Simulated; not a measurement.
# SiH₂Br (doublet): correlated methods under varied settings at distance Br1–H2 along a hydrogen transfer = 1.718 Å

Aim: run SiH₂Br (doublet) at one geometry under a spread of methods and options, and see what each costs and gives.

Program: an electronic-structure code, Gaussian basis. Level of theory: the settings change from run to run. These are calculated values, not measurements.

9 further runs of the same task are left out: 9 that didn't finish.

### 1 The geometry

The geometry derives from fragments relaxed apart (PBE0/def2-TZVP) and kept rigid, so it is no stationary point. A hydrogen atom is moved between rigid fragments. No spin-orbit coupling is included. The filled d shell of Br may be among the frozen orbitals whatever the setting's name suggests; the logs give the count.

4 atoms, charge 0, spin multiplicity 2.

Atoms are counted from 1 here; the program's logs count them from 0.

Bond lengths: Br1–H2 1.718 Å, H2–Si3 1.489 Å, Si3–H4 1.532 Å. Angles: Br1–H2–Si3 180.0°, H2–Si3–H4 105.0°.

### 2 NEVPT2(5,3)/6-31G

in.yaml

```yaml
crystal:
  periodic: [false, false, false]
  atoms:
    - {symbol: Br, position_ang: [-2.132109, 0.369878, 0.000000]}
    - {symbol: H, position_ang: [-0.414109, 0.369878, 0.000000]}
    - {symbol: Si, position_ang: [1.074891, 0.369878, 0.000000]}
    - {symbol: H, position_ang: [1.471326, -1.109635, 0.000000]}
basis:
  gaussian: {orbitals: 6-31G}
magnetization: {spin_polarized: false, initial_magnetization: 1}
correlation: {method: sc_nevpt2, electrons: valence, active_space: {window: {electrons: 5, orbitals: 3}, states: [{multiplicity: 2, weights: [0.5, 1, 1]}], root: 0}}
scf: {lower_state_search: off}
output: {forces: true}
```

Started as:

```sh
$ dft run in.yaml --threads 1 --pin off --events-out ev --progress --plain --max-ram 2393MiB
```

Log:

```text
Functional definition: HF
  name "HF"
  cite "Fock, Z. Phys. 61, 126 (1930) doi:10.1007/BF01340294"
  parent pbe
  exchange = exact_x
  correlation = 0
these checks for a lower state are left out or cut short: stability, starts, cluster_reference, orbital_swaps, neighbouring_geometries, increment
778 factors; integrals over basis functions are off by at most 9.6e-8 eV
mean field evaluation 1: about -77877.2604 eV, gradient 1.3e1 eV
mean field evaluation 2: about -77877.2641 eV, gradient 1.3e1 eV
mean field evaluation 4: about -77878.4489 eV, gradient 1.6e0 eV
mean field evaluation 8: about -77878.5289 eV, gradient 4.8e-1 eV
mean field evaluation 16: about -77878.5459 eV, gradient 2.4e-6 eV
mean field -77878.54592955 eV, -2861.9837749364 hartree, gradient 2.4e-6 eV, S^2 0.750000; 0 other end points of the search recorded, 0 dependent functions left out
reference -77878.54592955 eV, -2861.9837749364 hartree; 26, 25 occupied and 20, 21 virtual orbitals, 778 factors
state -77878.39164150 eV, -2861.9781049553 hartree
state -77876.70568966 eV, -2861.9161473679 hartree
state -77876.63614695 eV, -2861.9135917205 hartree
state -77878.39164150 eV, -2861.9781049553 hartree; corrected -77884.35266960 eV, -2862.1971686973 hartree
state -77876.70568966 eV, -2861.9161473679 hartree; corrected -77882.30457156 eV, -2862.1219024828 hartree
state -77876.63614695 eV, -2861.9135917205 hartree; corrected -77882.21730126 eV, -2862.1186953585 hartree
the calculation of the forces begins
WARN: the results are in doubt because close orbitals or states may skew the forces
Total energy: -77884.35266960 eV, -2862.1971686973 hartree
Atom 0 at    -2.132109     0.369878     0.000000 Å, force    -1.639800    -0.065830     0.000000 eV/Å
Atom 1 at    -0.414109     0.369878     0.000000 Å, force    -1.141190    -0.291704    -0.000001 eV/Å
Atom 2 at     1.074891     0.369878     0.000000 Å, force     3.107772     0.766143     0.000001 eV/Å
Atom 3 at     1.471326    -1.109635     0.000000 Å, force    -0.326782    -0.408608    -0.000000 eV/Å
Dipole moment:     0.595876    -0.165083    -0.000000 e Å
In doubt: close orbitals or states may skew the forces
Checks for a lower state left out: stability, starts, cluster_reference, orbital_swaps, neighbouring_geometries, increment
```

Run time: 2.3 s. Hardware: 1 thread of Arm Neoverse V2, shared host.

From the report: 2 determinants; active occupations (of the averaged states) 1.80, 1.60, 1.60. Mind the lines of doubt at the end of the log.

### 3 CASSCF(5,5)/cc-pVDZ

in.yaml

```yaml
crystal:
  periodic: [false, false, false]
  atoms:
    - {symbol: Br, position_ang: [-2.132109, 0.369878, 0.000000]}
    - {symbol: H, position_ang: [-0.414109, 0.369878, 0.000000]}
    - {symbol: Si, position_ang: [1.074891, 0.369878, 0.000000]}
    - {symbol: H, position_ang: [1.471326, -1.109635, 0.000000]}
basis:
  gaussian: {orbitals: cc-pVDZ}
magnetization: {spin_polarized: false, initial_magnetization: 1}
correlation: {active_space: {window: {electrons: 5, orbitals: 5}, states: [{multiplicity: 2, weights: [1, 1, 1]}, {multiplicity: 4, weights: [1]}], root: 1}}
```

The command is unchanged.

Log:

```text
Functional definition: HF
  name "HF"
  cite "Fock, Z. Phys. 61, 126 (1930) doi:10.1007/BF01340294"
  parent pbe
  exchange = exact_x
  correlation = 0
1036 factors; integrals over basis functions are off by at most 2.4e-7 eV
mean field evaluation 1: about -77887.3508 eV, gradient 1.4e1 eV
mean field evaluation 2: about -77887.3528 eV, gradient 1.4e1 eV
mean field evaluation 4: about -77888.6323 eV, gradient 1.6e0 eV
mean field evaluation 8: about -77888.7500 eV, gradient 2.0e-1 eV
mean field evaluation 16: about -77887.7897 eV, gradient 4.4e-1 eV
mean field evaluation 32: about -77887.7918 eV, gradient 2.6e-6 eV
mean field -77888.75088831 eV, -2862.3588002537 hartree, gradient 7.0e-6 eV, S^2 0.750000; 4 other end points of the search recorded, 0 dependent functions left out
reference -77888.75088831 eV, -2862.3588002537 hartree; 26, 25 occupied and 29, 30 virtual orbitals, 1036 factors
state -77889.33887603 eV, -2862.3804084041 hartree
state -77889.15316842 eV, -2862.3735837753 hartree
state -77886.74057136 eV, -2862.2849224684 hartree
state -77888.58133252 eV, -2862.3525691936 hartree
the orbitals are reached from those of the next higher spin: the first search ends at -77888.32785649 eV, -2862.3432541213 hartree
Total energy: -77889.15316842 eV, -2862.3735837753 hartree
```

Run time: 12 s. Hardware: 1 thread of Arm Neoverse V2, shared host.

From the report: 100 determinants; active occupations (of the averaged states) 1.97, 1.43, 0.81, 0.76, 0.03.

### 4 MRCISD+Q(relaxed)(7,5)/6-31G

in.yaml

```yaml
crystal:
  periodic: [false, false, false]
  atoms:
    - {symbol: Br, position_ang: [-2.132109, 0.369878, 0.000000]}
    - {symbol: H, position_ang: [-0.414109, 0.369878, 0.000000]}
    - {symbol: Si, position_ang: [1.074891, 0.369878, 0.000000]}
    - {symbol: H, position_ang: [1.471326, -1.109635, 0.000000]}
basis:
  gaussian: {orbitals: 6-31G, fitting: {mean_field: def2-universal-jkfit}}
magnetization: {spin_polarized: false, initial_magnetization: 1}
correlation: {method: fic_mrcisd_q_relaxed, electrons: outside_noble_gas, active_space: {window: {electrons: 7, orbitals: 5}}}
accuracy: high
```

Same command.

Log:

```text
Functional definition: HF
  name "HF"
  cite "Fock, Z. Phys. 61, 126 (1930) doi:10.1007/BF01340294"
  parent pbe
  exchange = exact_x
  correlation = 0
430 factors; integrals over basis functions are off by at most 9.2e-2 eV
mean field evaluation 1: about -77877.2621 eV, gradient 1.3e1 eV
mean field evaluation 2: about -77878.0881 eV, gradient 1.1e1 eV
mean field evaluation 4: about -77878.4794 eV, gradient 8.4e-1 eV
mean field evaluation 8: about -77878.5427 eV, gradient 3.9e-3 eV
mean field evaluation 16: about -77877.6716 eV, gradient 2.1e-8 eV
mean field -77878.54269975 eV, -2861.9836562435 hartree, gradient 2.7e-8 eV, S^2 0.750000; 4 other end points of the search recorded, 0 dependent functions left out
reference -77878.54269975 eV, -2861.9836562435 hartree; 26, 25 occupied and 20, 21 virtual orbitals, 430 factors
state -77879.10443700 eV, -2862.0042997067 hartree
contracted CI cycle   1: correlation -0.00000000 eV, -0.0000000000 hartree, residual 1.16e1 eV
contracted CI cycle   2: correlation -2.17816699 eV, -0.0800461606 hartree, residual 2.30e0 eV
contracted CI cycle   3: correlation -2.31738182 eV, -0.0851622109 hartree, residual 9.08e-1 eV
contracted CI cycle   4: correlation -2.34012959 eV, -0.0859981763 hartree, residual 4.49e-1 eV
contracted CI cycle   5: correlation -2.34628986 eV, -0.0862245619 hartree, residual 2.52e-1 eV
contracted CI cycle   6: correlation -2.34823820 eV, -0.0862961623 hartree, residual 1.37e-1 eV
contracted CI cycle   7: correlation -2.34878919 eV, -0.0863164105 hartree, residual 6.23e-2 eV
contracted CI cycle   8: correlation -2.34888542 eV, -0.0863199469 hartree, residual 2.64e-2 eV
contracted CI cycle   9: correlation -2.34890462 eV, -0.0863206528 hartree, residual 1.29e-2 eV
contracted CI cycle  10: correlation -2.34890922 eV, -0.0863208215 hartree, residual 6.65e-3 eV
contracted CI cycle  11: correlation -2.34891044 eV, -0.0863208666 hartree, residual 3.44e-3 eV
contracted CI cycle  12: correlation -2.34891075 eV, -0.0863208780 hartree, residual 1.57e-3 eV
contracted CI cycle  13: correlation -2.34891081 eV, -0.0863208803 hartree, residual 6.87e-4 eV
contracted CI cycle  14: correlation -2.34891083 eV, -0.0863208807 hartree, residual 3.06e-4 eV
contracted CI cycle  15: correlation -2.34891083 eV, -0.0863208808 hartree, residual 1.68e-4 eV
contracted CI cycle  16: correlation -2.34891083 eV, -0.0863208809 hartree, residual 8.92e-5 eV
contracted CI cycle  17: correlation -2.34891083 eV, -0.0863208809 hartree, residual 3.71e-5 eV
contracted CI cycle  18: correlation -2.34891083 eV, -0.0863208809 hartree, residual 1.55e-5 eV
contracted CI cycle  19: correlation -2.34891083 eV, -0.0863208809 hartree, residual 5.88e-6 eV
contracted CI cycle  20: correlation -2.34891083 eV, -0.0863208809 hartree, residual 2.37e-6 eV
contracted CI cycle  21: correlation -2.34891083 eV, -0.0863208809 hartree, residual 9.65e-7 eV
state -77879.10443700 eV, -2862.0042997067 hartree; corrected -77881.61717734 eV, -2862.0966412113 hartree
Total energy: -77881.61717734 eV, -2862.0966412113 hartree
```

Wall time 5.5 s (1 thread of Arm Neoverse V2, shared host).

From the report: 50 determinants; active occupations 2.00, 1.99, 1.97, 1.00, 0.03.

### 5 BCCD on ROHF/def2-mTZVP

in.yaml

```yaml
crystal:
  periodic: [false, false, false]
  atoms:
    - {symbol: Br, position_ang: [-2.132109, 0.369878, 0.000000]}
    - {symbol: H, position_ang: [-0.414109, 0.369878, 0.000000]}
    - {symbol: Si, position_ang: [1.074891, 0.369878, 0.000000]}
    - {symbol: H, position_ang: [1.471326, -1.109635, 0.000000]}
basis:
  gaussian: {orbitals: def2-mTZVP}
magnetization: {spin_polarized: false, initial_magnetization: 1}
correlation: {method: bccd, electrons: outside_noble_gas}
```

The command is unchanged.

Log:

```text
Functional definition: HF
  name "HF"
  cite "Fock, Z. Phys. 61, 126 (1930) doi:10.1007/BF01340294"
  parent pbe
  exchange = exact_x
  correlation = 0
574 factors; integrals over basis functions are off by at most 7.8e-4 eV
mean field evaluation 1: about -77887.9471 eV, gradient 1.4e1 eV
mean field evaluation 2: about -77887.9931 eV, gradient 1.4e1 eV
mean field evaluation 4: about -77889.2854 eV, gradient 2.0e0 eV
mean field evaluation 8: about -77889.3680 eV, gradient 8.0e-1 eV
mean field evaluation 16: about -77889.4139 eV, gradient 1.5e-5 eV
mean field evaluation 32: about -77888.4307 eV, gradient 4.6e-1 eV
mean field evaluation 64: about -77886.3683 eV, gradient 1.6e1 eV
mean field evaluation 96: about -77887.3577 eV, gradient 3.5e0 eV
mean field evaluation 128: about -77886.5301 eV, gradient 4.8e-1 eV
mean field evaluation 160: about -77886.5080 eV, gradient 9.9e-1 eV
mean field evaluation 192: about -77888.3675 eV, gradient 3.6e-1 eV
mean field -77889.41393096 eV, -2862.3831666220 hartree, gradient 2.6e-6 eV, S^2 0.750000; 5 other end points of the search recorded, 0 dependent functions left out
mean field evaluation 224: about -77889.6760 eV, gradient 1.3e-1 eV
mean field evaluation 256: about -77888.3003 eV, gradient 5.3e0 eV
determinant -77889.41393096 eV, -2862.3831666220 hartree, with singles and doubles -77895.79622494 eV, -2862.6177115993 hartree
determinant -77888.43426151 eV, -2862.3471644334 hartree, with singles and doubles -77895.21125709 eV, -2862.5962144274 hartree
determinant -77887.49822609 eV, -2862.3127657665 hartree, with singles and doubles -77893.55199087 eV, -2862.5352375188 hartree
19 core orbitals not correlated: weight in the atoms' cores, before any rotation towards them, 1.000 or more for the frozen orbitals, at most 0.000 for the correlated occupied ones
reference -77889.41393096 eV, -2862.3831666220 hartree; 7, 6 occupied and 38, 39 virtual orbitals, 574 factors
second order -5.34803837 eV of doubles, -0.10098979 eV of singles
cycle   1  -6.37753006 eV  change   -2.6e-1 eV  update   2.2e-2
cycle   2  -6.38794583 eV  change   -1.0e-2 eV  update   8.2e-3
cycle   3  -6.38736276 eV  change    5.8e-4 eV  update   4.9e-3
cycle   4  -6.38661519 eV  change    7.5e-4 eV  update   3.0e-3
cycle   5  -6.38572901 eV  change    8.9e-4 eV  update   1.6e-3
cycle   6  -6.38550918 eV  change    2.2e-4 eV  update   7.0e-4
cycle   7  -6.38552366 eV  change   -1.4e-5 eV  update   2.9e-4
cycle   8  -6.38550473 eV  change    1.9e-5 eV  update   1.4e-4
cycle   9  -6.38544466 eV  change    6.0e-5 eV  update   7.5e-5
cycle  10  -6.38542935 eV  change    1.5e-5 eV  update   4.1e-5
cycle  11  -6.38543901 eV  change   -9.7e-6 eV  update   2.3e-5
cycle  12  -6.38544051 eV  change   -1.5e-6 eV  update   1.2e-5
Total energy: -77895.79937147 eV, -2862.6178272324 hartree
```

It took 10 s on 1 thread of Arm Neoverse V2, shared host.

From the report: correlation -6.3854 eV; largest double amplitude 0.06.

### 6 BCCD(T) on UHF/6-31G

Edit in.yaml of step 5 so:

```diff
@@ -8,4 +8,5 @@
 basis:
-  gaussian: {orbitals: def2-mTZVP}
-magnetization: {spin_polarized: false, initial_magnetization: 1}
-correlation: {method: bccd, electrons: outside_noble_gas}
+  gaussian: {orbitals: 6-31G}
+magnetization: {spin_polarized: true, initial_magnetization: 1}
+correlation: {method: bccd_t, electrons: outside_noble_gas}
+accuracy: high
```

Launched as before.

Log:

```text
Functional definition: HF
  name "HF"
  cite "Fock, Z. Phys. 61, 126 (1930) doi:10.1007/BF01340294"
  parent pbe
  exchange = exact_x
  correlation = 0
779 factors; integrals over basis functions are off by at most 3.2e-8 eV
mean field evaluation 1: about -77877.3445 eV, gradient 1.0e1 eV
mean field evaluation 2: about -77877.3504 eV, gradient 1.0e1 eV
mean field evaluation 4: about -77878.5466 eV, gradient 1.7e0 eV
mean field evaluation 8: about -77878.6984 eV, gradient 1.5e-1 eV
mean field evaluation 16: about -77878.7270 eV, gradient 3.0e-1 eV
mean field evaluation 32: about -77878.6819 eV, gradient 3.5e-1 eV
mean field evaluation 64: about -77878.6999 eV, gradient 2.6e-8 eV
mean field evaluation 96: about -77878.6895 eV, gradient 6.9e-1 eV
mean field evaluation 128: about -77876.9188 eV, gradient 6.6e0 eV
mean field evaluation 160: about -77878.4941 eV, gradient 1.2e-4 eV
mean field evaluation 192: about -77877.9528 eV, gradient 2.1e-2 eV
mean field evaluation 224: about -77877.0538 eV, gradient 5.3e-2 eV
mean field evaluation 256: about -77875.4330 eV, gradient 9.5e0 eV
mean field evaluation 288: about -77876.0753 eV, gradient 1.2e-1 eV
mean field evaluation 320: about -77876.6727 eV, gradient 9.8e-1 eV
mean field evaluation 352: about -77875.3896 eV, gradient 8.5e0 eV
mean field evaluation 384: about -77876.9213 eV, gradient 3.7e-2 eV
mean field evaluation 416: about -77875.4837 eV, gradient 6.0e0 eV
mean field evaluation 448: about -77875.1556 eV, gradient 8.5e0 eV
mean field evaluation 480: about -77872.8523 eV, gradient 3.7e0 eV
mean field evaluation 512: about -77876.3267 eV, gradient 1.0e0 eV
mean field evaluation 544: about -77877.0477 eV, gradient 5.9e-2 eV
mean field -77878.74027331 eV, -2861.9909169381 hartree, gradient 4.9e-8 eV, S^2 1.035061; 22 other end points of the search recorded, 0 dependent functions left out
determinant -77878.74027331 eV, -2861.9909169381 hartree, with singles and doubles -77881.49022987 eV, -2862.0919759775 hartree
determinant -77878.49414053 eV, -2861.9818717252 hartree, with singles and doubles -77881.09752187 eV, -2862.0775442246 hartree
determinant -77877.99428444 eV, -2861.9635023529 hartree, with singles and doubles -77881.25901570 eV, -2862.0834790135 hartree
determinant -77877.95286649 eV, -2861.9619802711 hartree, with singles and doubles -77880.96958289 eV, -2862.0728425542 hartree
determinant -77877.17762406 eV, -2861.9334906373 hartree, with singles and doubles -77880.21925154 eV, -2862.0452683856 hartree
determinant -77877.05790841 eV, -2861.9290911685 hartree, with singles and doubles -77879.15106602 eV, -2862.0060132917 hartree
determinant -77876.92709630 eV, -2861.9242839120 hartree, with singles and doubles -77879.32312002 eV, -2862.0123361595 hartree
determinant -77876.88053807 eV, -2861.9225729285 hartree, with singles and doubles -77879.25525360 eV, -2862.0098421148 hartree
determinant -77876.74105816 eV, -2861.9174471363 hartree, with singles and doubles -77879.34573674 eV, -2862.0131673087 hartree
determinant -77876.50529420 eV, -2861.9087829705 hartree, with singles and doubles -77879.25198416 eV, -2862.0097219648 hartree
determinant -77876.18088676 eV, -2861.8968612172 hartree, with singles and doubles -77878.88464272 eV, -2861.9962224158 hartree
determinant -77876.07224315 eV, -2861.8928686382 hartree, with singles and doubles -77879.46963680 eV, -2862.0177205519 hartree
determinant -77878.74027331 eV, -2861.9909169381 hartree, with singles and doubles -77881.55867126 eV, -2862.0944911523 hartree
determinant -77878.49414053 eV, -2861.9818717252 hartree, with singles and doubles -77881.15697939 eV, -2862.0797292483 hartree
determinant -77877.99428444 eV, -2861.9635023529 hartree, with singles and doubles -77881.55383914 eV, -2862.0943135751 hartree
determinant -77877.95286649 eV, -2861.9619802711 hartree, with singles and doubles -77881.06554350 eV, -2862.0763690414 hartree
19 core orbitals not correlated: weight in the atoms' cores, before any rotation towards them, 1.000 or more for the frozen orbitals, at most 0.000 for the correlated occupied ones
reference -77878.74027331 eV, -2861.9909169381 hartree; 7, 6 occupied and 20, 21 virtual orbitals, 779 factors
second order -2.04892833 eV of doubles, -0.00000000 eV of singles
cycle   1  -2.86291999 eV  change   -4.5e-2 eV  update   2.9e-2
cycle   2  -2.83236087 eV  change    3.1e-2 eV  update   1.3e-2
cycle   3  -2.81479501 eV  change    1.8e-2 eV  update   7.4e-3
cycle   4  -2.81309515 eV  change    1.7e-3 eV  update   4.3e-3
cycle   5  -2.81430814 eV  change   -1.2e-3 eV  update   2.9e-3
cycle   6  -2.81470535 eV  change   -4.0e-4 eV  update   2.0e-3
cycle   7  -2.81484491 eV  change   -1.4e-4 eV  update   1.6e-3
cycle   8  -2.81505411 eV  change   -2.1e-4 eV  update   1.3e-3
cycle   9  -2.81522723 eV  change   -1.7e-4 eV  update   9.9e-4
cycle  10  -2.81526781 eV  change   -4.1e-5 eV  update   7.2e-4
cycle  11  -2.81521505 eV  change    5.3e-5 eV  update   5.5e-4
cycle  12  -2.81521217 eV  change    2.9e-6 eV  update   4.3e-4
cycle  13  -2.81515530 eV  change    5.7e-5 eV  update   3.5e-4
cycle  14  -2.81522606 eV  change   -7.1e-5 eV  update   2.7e-4
cycle  15  -2.81522650 eV  change   -4.4e-7 eV  update   1.7e-4
cycle  16  -2.81522998 eV  change   -3.5e-6 eV  update   9.2e-5
cycle  17  -2.81520965 eV  change    2.0e-5 eV  update   5.3e-5
cycle  18  -2.81519874 eV  change    1.1e-5 eV  update   3.0e-5
cycle  19  -2.81520128 eV  change   -2.5e-6 eV  update   1.8e-5
cycle  20  -2.81520434 eV  change   -3.1e-6 eV  update   1.2e-5
cycle  21  -2.81520541 eV  change   -1.1e-6 eV  update   8.4e-6
cycle  22  -2.81520483 eV  change    5.8e-7 eV  update   7.1e-6
cycle  23  -2.81520339 eV  change    1.4e-6 eV  update   6.2e-6
cycle  24  -2.81520496 eV  change   -1.6e-6 eV  update   4.9e-6
cycle  25  -2.81520624 eV  change   -1.3e-6 eV  update   3.5e-6
cycle  26  -2.81520745 eV  change   -1.2e-6 eV  update   2.4e-6
cycle  27  -2.81520777 eV  change   -3.2e-7 eV  update   1.9e-6
cycle  28  -2.81520810 eV  change   -3.3e-7 eV  update   1.5e-6
cycle  29  -2.81520817 eV  change   -7.3e-8 eV  update   9.9e-7
cycle  30  -2.81520809 eV  change    8.3e-8 eV  update   7.1e-7
cycle  31  -2.81520804 eV  change    5.4e-8 eV  update   3.9e-7
cycle  32  -2.81520814 eV  change   -1.0e-7 eV  update   2.4e-7
cycle  33  -2.81520792 eV  change    2.2e-7 eV  update   1.5e-7
cycle  34  -2.81520800 eV  change   -7.7e-8 eV  update   1.0e-7
cycle  35  -2.81520797 eV  change    2.8e-8 eV  update   7.5e-8
cycle  36  -2.81520792 eV  change    4.8e-8 eV  update   5.0e-8
cycle  37  -2.81520826 eV  change   -3.4e-7 eV  update   9.4e-8
cycle  38  -2.81520831 eV  change   -4.4e-8 eV  update   5.3e-8
cycle  39  -2.81520831 eV  change   -6.5e-9 eV  update   3.3e-8
cycle  40  -2.81520831 eV  change    6.7e-9 eV  update   2.4e-8
cycle  41  -2.81520830 eV  change    9.7e-9 eV  update   1.6e-8
cycle  42  -2.81520830 eV  change    2.6e-9 eV  update   7.6e-9
cycle  43  -2.81520830 eV  change   -1.3e-9 eV  update   5.1e-9
cycle  44  -2.81520830 eV  change  -7.2e-10 eV  update   3.8e-9
cycle  45  -2.81520830 eV  change  -2.8e-10 eV  update   3.0e-9
cycle  46  -2.81520830 eV  change   2.3e-10 eV  update   1.7e-9
cycle  47  -2.81520830 eV  change  -2.6e-11 eV  update  7.9e-10
perturbative correction -0.05551076 eV, -0.0020399827 hartree
Total energy: -77881.61099237 eV, -2862.0964139175 hartree
```

Wall time 20 s (1 thread of Arm Neoverse V2, shared host).

From the report: ⟨S²⟩ of the determinant 1.035 (pure doublet: 0.75); correlation -2.8707 eV; largest double amplitude 0.07.

(Continued in part 2 of 2.)
